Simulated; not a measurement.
# Hf3Al2N5: what a guessed cell relaxes into, part 4 of 4

Aim: relax a trial structure of Hf3Al2N5 and see where it ends.

DFT PBE, scalar-relativistic, plane waves, PAW. The steps go on from the part before.

### Step 5. Variant: hubbard.sites [{species: Hf, l: d, u_eff: 6.0}], hubbard.double_counting fll, scf.algorithm density_mixing, n_extra_bands 32

input.yaml

```yaml
crystal:
  lattice:
    - [-1.5624261305, 1.5624261305, 11.064125325]
    - [1.5624261305, -1.5624261305, 11.064125325]
    - [1.5624261305, 1.5624261305, -11.064125325]
  atoms:
    - { symbol: Hf, position: [0.5, 0.5, 0.0] }
    - { symbol: Hf, position: [0.7021148245, 0.7021148245, 0.0] }
    - { symbol: Hf, position: [0.2978851755, 0.2978851755, 0.0] }
    - { symbol: Al, position: [0.8994267882, 0.8994267882, 0.0] }
    - { symbol: Al, position: [0.1005732118, 0.1005732118, 0.0] }
    - { symbol: "N", position: [0.0, 0.0, 0.0] }
    - { symbol: "N", position: [0.5980392032, 0.5980392032, 0.0] }
    - { symbol: "N", position: [0.1877817918, 0.1877817918, 0.0] }
    - { symbol: "N", position: [0.8122182082, 0.8122182082, 0.0] }
    - { symbol: "N", position: [0.4019607968, 0.4019607968, 0.0] }
basis:
  ecutwfc: 420
kpoints:
  mp_grid: { grid: [16, 16, 16] }
hamiltonian:
  xc: pbe
  hubbard: { sites: [{ species: Hf, l: d, u_eff: 6.0 }], double_counting: fll }
scf:
  occupations: { method: gaussian, width: 0.1 }
  algorithm: density_mixing
  n_extra_bands: 32
output:
  forces: true
  eigenvalues: true
  stress: true
```

Command:

```sh
$ dft run input.yaml --threads 4 --pin off --max-ram 8192MiB --backend cpu --events-out ev --progress --plain --runs-dir out
```

What it wrote, shortened:

```text
Warning: RAYON_NUM_THREADS=4 ignored (pool sized by the plan → 4); use --threads N
[...]
Hf: projections on atomic orbitals take those of the free atom [Kr 4d10] 4f14 5s2 5p6 5d2 6s2, of charge +0.00 (hamiltonian.pseudopotentials.projection_atoms); the dataset's partial waves leave at most 4.9e-5 of an orbital's norm unspanned inside its sphere
[...]
  atom   5  Al    -0.00000000    -0.00000000     0.32666074
  atom   6  N     -0.00000000     0.00000000     0.00000000
  atom   7  N      0.00000000     0.00000000    -0.11599160
  atom   8  N      0.00000000     0.00000000    -0.30731324
[...]
--- Stress (GPa, compression-positive) ---
        7.332084       0.000000       0.000000
        0.000000       7.332084      -0.000000
        0.000000      -0.000000       7.505786
  P = ⅓ Tr σ = 7.3900 GPa (73.900 kbar)
--- Band table (eV; the first three rows and the last of 349) ---
[...]
Occupation matrices written to <dir>
```

Run time: 2.8 min. Hardware: 4 threads of Intel Xeon at 2.50GHz (Skylake/Cascade Lake), shared host; peak memory 3.8 GiB.

```tsv
run	ending	energy change	pressure (GPa)	gap (eV)	force (eV/Å)	cycles	time
step 4	converged	0	0.0	0.00	0.00	-	8.1 min
variant	converged	+1.79 eV/atom (U changed: no physical gain or loss)	7.4	0.00	0.33	13	2.8 min
```

Changing the Hubbard U, solver and band count moves the energy by +1.79 eV/atom, and the pressure goes from 0.0 to 7.4 GPa and the largest force goes from 0.00 to 0.33 eV/Å. The U term adds an energy of its own, so the shift says nothing about which run is better.

### Step 6. Summary of results

This closing draws on all 4 parts. Changes of volume or cell count from the first structure of part 1.

| quantity | value |
| --- | --- |
| symmetry at the end (tolerance 0.05 Å) | space group I4/mmm (No. 139) |
| conventional cell | a = 3.125 Å, b = 3.125 Å, c = 22.128 Å, α = 90.00°, β = 90.00°, γ = 90.00° |
| volume | 10.80 Å³/atom |
| energy over the elements (uncorrected; H, N, O, F and Cl as molecules) | -1.27 eV/atom |
| gap on the mesh | none (metal) |

The space group I4/mmm (No. 139) is kept, and the volume per atom shrinks by 23.7 % from the first guess. A negative formation energy is needed for stability but isn't enough; other structures and compounds were not set against it here. No finished test with a distortion of lower symmetry is shown, so the end may be a saddle point. The runs treat Hf without spin-orbit coupling. The final runs have no spin polarisation, so no magnetic state was tried and one may lie lower.
